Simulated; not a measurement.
**C₃H₄AlClO₃: single points with varied inputs**

How do the results and run time of C₃H₄AlClO₃ respond when the settings are drawn wide?

Method: the settings change from run to run; program: unnamed code, Gaussian basis.

**1. The geometry**

An earlier PBE0-D4 in a triple-zeta def2 set relaxation fixed the geometry.

12 atoms, charge 0, spin multiplicity 1.

Atoms are counted from 1 here; the program's logs count them from 0.

Bond lengths: O1–Al2 1.692 Å, O1–H9 0.954 Å, Al2–Cl3 2.109 Å, Al2–O4 1.818 Å, Al2–O8 1.818 Å, O4–C5 1.268 Å, C5–C6 1.389 Å, C5–H10 1.094 Å, C6–C7 1.389 Å, C6–H11 1.080 Å, C7–O8 1.268 Å, C7–H12 1.094 Å. Angles: Al2–O1–H9 123.0°, O1–Al2–Cl3 120.0°, O1–Al2–O4 109.9°, O1–Al2–O8 110.0°, Cl3–Al2–O4 109.2°, Cl3–Al2–O8 109.2°, O4–Al2–O8 95.8°, Al2–O4–C5 125.8°, O4–C5–C6 125.6°, O4–C5–H10 115.6°, C6–C5–H10 118.8°, C5–C6–C7 121.3°, C5–C6–H11 119.3°, C7–C6–H11 119.3°, C6–C7–O8 125.6°, C6–C7–H12 118.8°, O8–C7–H12 115.6°, Al2–O8–C7 125.8°.

Geometry (Å):

| atom | x (Å) | y (Å) | z (Å) |
| --- | --- | --- | --- |
| O1 | -1.7992 | -0.3813 | 1.9430 |
| Al2 | -0.3165 | 0.2108 | 1.3840 |
| Cl3 | 0.9789 | 1.2230 | 2.7047 |
| O4 | -0.5750 | 1.2295 | -0.0997 |
| C5 | -0.1529 | 0.9633 | -1.2649 |
| C6 | 0.5755 | -0.1633 | -1.6231 |
| C7 | 0.9034 | -1.1381 | -0.6902 |
| O8 | 0.6020 | -1.1126 | 0.5407 |
| H9 | -2.0911 | -0.2811 | 2.8459 |
| H10 | -0.3998 | 1.6990 | -2.0358 |
| H11 | 0.8846 | -0.2889 | -2.6507 |
| H12 | 1.4672 | -2.0154 | -1.0199 |

**2. revPBE0/aug-cc-pVTZ**

This run has charge +1, multiplicity 2, atoms shaken by 0.03 Å, density fitting with cc-pVTZ-jkfit, a grid of angular degree 23, D4 dispersion.

File in.yaml:

```yaml
crystal:
  periodic: [false, false, false]
  atoms:
    - {symbol: O, position_ang: [-1.813835, -0.400720, 1.935727]}
    - {symbol: Al, position_ang: [-0.320346, 0.247928, 1.369365]}
    - {symbol: Cl, position_ang: [0.951962, 1.208067, 2.731753]}
    - {symbol: O, position_ang: [-0.535787, 1.238738, -0.108344]}
    - {symbol: C, position_ang: [-0.182534, 0.943827, -1.305226]}
    - {symbol: C, position_ang: [0.573031, -0.157762, -1.629277]}
    - {symbol: C, position_ang: [0.922822, -1.138924, -0.700467]}
    - {symbol: O, position_ang: [0.528786, -1.093301, 0.569099]}
    - {symbol: H, position_ang: [-2.059654, -0.271419, 2.861599]}
    - {symbol: H, position_ang: [-0.352807, 1.666801, -2.065344]}
    - {symbol: H, position_ang: [0.831437, -0.287412, -2.614965]}
    - {symbol: H, position_ang: [1.444901, -2.022627, -1.016685]}
basis:
  gaussian: {orbitals: aug-cc-pVTZ, fitting: {mean_field: cc-pVTZ-jkfit}, final_grid: {core_spheres: 8, valence_spheres: 7, degree: 23}}
total_charge: 1
magnetization: {spin_polarized: true, initial_magnetization: 1}
hamiltonian: {xc: {name: revPBE0}, dispersion: d4}
output: {forces: true}
```

The run is started by

```bash
$ dft run in.yaml --threads 4 --pin off --events-out ev --progress --plain --max-ram 11315MiB
```

The program printed, cut to the lines that bear on the results:

```text
Functional definition: revPBE0
  name "revPBE0"
  cite "Zhang & Yang, Phys. Rev. Lett. 80, 890 (1998) doi:10.1103/PhysRevLett.80.890"
  cite "Adamo & Barone, J. Chem. Phys. 110, 6158 (1999) doi:10.1063/1.478522"
  cite "Perdew, Burke & Ernzerhof, Phys. Rev. Lett. 77, 3865 (1996) doi:10.1103/PhysRevLett.77.3865"
[...]
836 factors; integrals over basis functions are off by at most 7.0e-1 eV
[...]
mean field -28428.65451660 eV, -1044.7337838511 hartree, gradient 9.1e-7 eV, S^2 0.769395; 8 other end points of the search recorded, 0 dependent functions left out
[...]
reference -28428.65458238 eV, -1044.7337862682 hartree; 38, 37 occupied and 430, 431 virtual orbitals, 836 factors
Total energy: -28429.40237402 eV, -1044.7612671040 hartree
Atom 0 at    -1.813835    -0.400720     1.935727 Å, force     0.245750     0.614946     0.216861 eV/Å
Atom 1 at    -0.320346     0.247928     1.369365 Å, force    -0.914335    -0.203392     1.170090 eV/Å
Atom 2 at     0.951962     1.208067     2.731753 Å, force     0.183990     0.125824    -0.005644 eV/Å
Atom 3 at    -0.535787     1.238738    -0.108344 Å, force    -0.002052     0.108115    -2.208583 eV/Å
Atom 4 at    -0.182534     0.943827    -1.305226 Å, force    -0.399872     1.684156     2.635801 eV/Å
Atom 5 at     0.573031    -0.157762    -1.629277 Å, force     0.048646    -1.237238     1.395786 eV/Å
Atom 6 at     0.922822    -1.138924    -0.700467 Å, force    -1.488013    -0.018001     3.288827 eV/Å
Atom 7 at     0.528786    -1.093301     0.569099 Å, force     1.821162    -0.716670    -3.487389 eV/Å
Atom 8 at    -2.059654    -0.271419     2.861599 Å, force    -0.042896    -0.375337    -0.279094 eV/Å
Atom 9 at    -0.352807     1.666801    -2.065344 Å, force    -0.582350     0.754227    -0.610942 eV/Å
Atom 10 at     0.831437    -0.287412    -2.614965 Å, force     0.739423    -0.341381    -2.191592 eV/Å
Atom 11 at     1.444901    -2.022627    -1.016685 Å, force     0.390548    -0.395250     0.075879 eV/Å
Dipole moment:     0.250687    -0.200619    -1.330795 e Å
```

It took 2.7 min on 4 threads of Arm Neoverse V2, shared host; peak memory 2.4 GiB.

Largest force 3.999 eV/Å, ⟨S²⟩ 0.769.

**3. r2SCANh/6-31++G****

Options: coordinates scaled by 1.12, finite nuclei, D3(BJ) dispersion.

File in.yaml:

```yaml
crystal:
  periodic: [false, false, false]
  atoms:
    - {symbol: O, position_ang: [-2.015123, -0.427031, 2.176143]}
    - {symbol: Al, position_ang: [-0.354428, 0.236108, 1.550050]}
    - {symbol: Cl, position_ang: [1.096313, 1.369722, 3.029260]}
    - {symbol: O, position_ang: [-0.643949, 1.377019, -0.111715]}
    - {symbol: C, position_ang: [-0.171201, 1.078946, -1.416709]}
    - {symbol: C, position_ang: [0.644526, -0.182874, -1.817914]}
    - {symbol: C, position_ang: [1.011754, -1.274654, -0.773052]}
    - {symbol: O, position_ang: [0.674188, -1.246088, 0.605562]}
    - {symbol: H, position_ang: [-2.342025, -0.314831, 3.187393]}
    - {symbol: H, position_ang: [-0.447818, 1.902827, -2.280061]}
    - {symbol: H, position_ang: [0.990783, -0.323579, -2.968784]}
    - {symbol: H, position_ang: [1.643220, -2.257276, -1.142317]}
basis:
  gaussian: {orbitals: "6-31++G**", nuclear_model: gaussian}
hamiltonian: {xc: {name: r2SCANh}, dispersion: d3bj}
output: {forces: true}
```

Launched as before.

The program printed, cut to the lines that bear on the results:

```text
Warning: the engine holds no damping parameters fitted to this dispersion correction and functional, so the run takes those fitted to r2scanh beside the three-body term, which d3bj leaves out (hamiltonian.dispersion, under Limitations)
Functional definition: r2SCANh
  name "r2SCANh"
  cite "Bursch, Neugebauer, Ehlert & Grimme, J. Chem. Phys. 156, 134105 (2022) doi:10.1063/5.0086040"
  cite "Furness, Kaplan, Ning, Perdew & Sun, J. Phys. Chem. Lett. 11, 8208 (2020) doi:10.1021/acs.jpclett.0c02405"
  cite "Furness, Kaplan, Ning, Perdew & Sun, J. Phys. Chem. Lett. 11, 9248 (2020) doi:10.1021/acs.jpclett.0c03077"
  parent r2scan
[...]
1614 factors; integrals over basis functions are off by at most 1.3e-3 eV
[...]
mean field -28430.91242765 eV, -1044.8167605517 hartree, gradient 3.9e-5 eV, S^2 0.000000; 0 other end points of the search recorded, 0 dependent functions left out
[...]
reference -28430.91247070 eV, -1044.8167621337 hartree; 38, 38 occupied and 146, 146 virtual orbitals, 1614 factors
[...]
Atom 1 at    -0.354428     0.236108     1.550050 Å, force    -0.604786    -0.336796    -0.122488 eV/Å
Atom 2 at     1.096313     1.369722     3.029260 Å, force    -1.541220    -1.214243    -1.607416 eV/Å
Atom 3 at    -0.643949     1.377019    -0.111715 Å, force     2.193694    -2.188989    -3.992486 eV/Å
Atom 4 at    -0.171201     1.078946    -1.416709 Å, force     0.150191    -1.086314     2.017895 eV/Å
Atom 5 at     0.644526    -0.182874    -1.817914 Å, force    -0.618675     0.209392     1.903267 eV/Å
Atom 6 at     1.011754    -1.274654    -0.773052 Å, force    -1.148578     1.495312     1.311463 eV/Å
Atom 7 at     0.674188    -1.246088     0.605562 Å, force     0.529193     1.126114    -4.898208 eV/Å
Atom 8 at    -2.342025    -0.314831     3.187393 Å, force     1.606963    -0.244922    -3.849290 eV/Å
Atom 9 at    -0.447818     1.902827    -2.280061 Å, force     0.692186    -2.179153     2.463885 eV/Å
Atom 10 at     0.990783    -0.323579    -2.968784 Å, force    -0.953620     0.386696     3.166579 eV/Å
Atom 11 at     1.643220    -2.257276    -1.142317 Å, force    -1.732011     2.643342     1.144802 eV/Å
Dipole moment:     0.129567    -0.252316    -1.160376 e Å
```

It took 7 s on 4 threads of Arm Neoverse V2, shared host.

Largest force 5.054 eV/Å, dipole 5.74 D.

**4. RPBE/STO-3G**

Set apart from the defaults: density fitting with def2-universal-jkfit, D3(BJ) dispersion.

File in.yaml:

```yaml
crystal:
  periodic: [false, false, false]
  atoms:
    - {symbol: O, position_ang: [-1.799217, -0.381277, 1.942985]}
    - {symbol: Al, position_ang: [-0.316454, 0.210810, 1.383973]}
    - {symbol: Cl, position_ang: [0.978851, 1.222966, 2.704696]}
    - {symbol: O, position_ang: [-0.574955, 1.229481, -0.099746]}
    - {symbol: C, position_ang: [-0.152858, 0.963344, -1.264919]}
    - {symbol: C, position_ang: [0.575469, -0.163281, -1.623138]}
    - {symbol: C, position_ang: [0.903351, -1.138084, -0.690225]}
    - {symbol: O, position_ang: [0.601954, -1.112578, 0.540681]}
    - {symbol: H, position_ang: [-2.091094, -0.281099, 2.845887]}
    - {symbol: H, position_ang: [-0.399837, 1.698952, -2.035769]}
    - {symbol: H, position_ang: [0.884627, -0.288910, -2.650700]}
    - {symbol: H, position_ang: [1.467161, -2.015425, -1.019926]}
basis:
  gaussian: {orbitals: STO-3G, fitting: {mean_field: def2-universal-jkfit}}
hamiltonian: {xc: {name: RPBE}, dispersion: d3bj}
output: {forces: true}
```

The command is unchanged.

The program printed, cut to the lines that bear on the results:

```text
Functional definition: RPBE
  name "RPBE"
  cite "Hammer, Hansen & Nørskov, Phys. Rev. B 59, 7413 (1999) doi:10.1103/PhysRevB.59.7413"
  cite "Perdew, Burke & Ernzerhof, Phys. Rev. Lett. 77, 3865 (1996) doi:10.1103/PhysRevLett.77.3865"
[...]
784 factors; integrals over basis functions are off by at most 9.1e-3 eV
[...]
mean field -28101.23797579 eV, -1032.7014479071 hartree, gradient 3.5e-5 eV, S^2 0.000000; 0 other end points of the search recorded, 0 dependent functions left out
[...]
reference -28101.23800310 eV, -1032.7014489107 hartree; 38, 38 occupied and 14, 14 virtual orbitals, 784 factors
Total energy: -28103.05156655 eV, -1032.7680961381 hartree
Atom 0 at    -1.799217    -0.381277     1.942985 Å, force     0.803043    -0.819579    -4.473470 eV/Å
Atom 1 at    -0.316454     0.210810     1.383973 Å, force    -0.304424    -0.022104     0.477944 eV/Å
Atom 2 at     0.978851     1.222966     2.704696 Å, force     0.062370    -0.002006    -0.121433 eV/Å
Atom 3 at    -0.574955     1.229481    -0.099746 Å, force    -1.742236     1.402834     4.057223 eV/Å
Atom 4 at    -0.152858     0.963344    -1.264919 Å, force     0.621369    -0.186006    -2.158915 eV/Å
Atom 5 at     0.575469    -0.163281    -1.623138 Å, force     0.488145    -0.190659    -1.593278 eV/Å
Atom 6 at     0.903351    -1.138084    -0.690225 Å, force     0.690986    -0.324296    -2.121135 eV/Å
Atom 7 at     0.601954    -1.112578     0.540681 Å, force    -0.857381    -0.358380     4.539339 eV/Å
Atom 8 at    -2.091094    -0.281099     2.845887 Å, force    -0.417374     0.793848     3.671292 eV/Å
Atom 9 at    -0.399837     1.698952    -2.035769 Å, force    -0.206141     0.734007    -0.987678 eV/Å
Atom 10 at     0.884627    -0.288910    -2.650700 Å, force     0.228747    -0.092455    -0.758499 eV/Å
Atom 11 at     1.467161    -2.015425    -1.019926 Å, force     0.632897    -0.935204    -0.531388 eV/Å
Dipole moment:    -0.214104    -0.299163    -0.700156 e Å
```

Run time: 0.7 s. Hardware: 4 threads of Arm Neoverse V2, shared host.

Largest force 4.633 eV/Å, dipole 3.80 D.

**5. RPBE/def2-SVPD**

Options: D4 dispersion.

in.yaml, as its differences from that of step 4:

```diff
@@ -16,4 +16,3 @@
 basis:
-  gaussian: {orbitals: STO-3G, fitting: {mean_field: def2-universal-jkfit}}
-hamiltonian: {xc: {name: RPBE}, dispersion: d3bj}
-output: {forces: true}
+  gaussian: {orbitals: def2-SVPD}
+hamiltonian: {xc: {name: RPBE}, dispersion: d4}
```

Same command.

The program printed:

```text
Functional definition: RPBE
  name "RPBE"
  cite "Hammer, Hansen & Nørskov, Phys. Rev. B 59, 7413 (1999) doi:10.1103/PhysRevB.59.7413"
  cite "Perdew, Burke & Ernzerhof, Phys. Rev. Lett. 77, 3865 (1996) doi:10.1103/PhysRevLett.77.3865"
  parameter kappa = 0.804
  parameter beta = 0.06672455060314922
  exchange = rpbe_x(kappa = kappa, mu = beta*pi^2/3)
  correlation = pbe_c(beta = beta)
1823 factors; their error is unknown
mean field evaluation 1: about -28412.8239 eV, gradient 9.1e1 eV
mean field evaluation 2: about -28338.5512 eV, gradient 2.0e2 eV
mean field evaluation 4: about -28428.0071 eV, gradient 1.2e1 eV
mean field evaluation 8: about -28428.3537 eV, gradient 2.1e-1 eV
mean field evaluation 16: about -28428.2419 eV, gradient 1.1e-3 eV
mean field -28428.24193938 eV, -1044.7186219177 hartree, gradient 6.3e-5 eV, S^2 0.000000; 0 other end points of the search recorded, 0 dependent functions left out
reference -28428.24199406 eV, -1044.7186239271 hartree; 38, 38 occupied and 174, 174 virtual orbitals, 1823 factors
Total energy: -28429.44254946 eV, -1044.7627435245 hartree
```

It took 2.9 s on 4 threads of Arm Neoverse V2, shared host.

(Continued in part 2 of 2.)
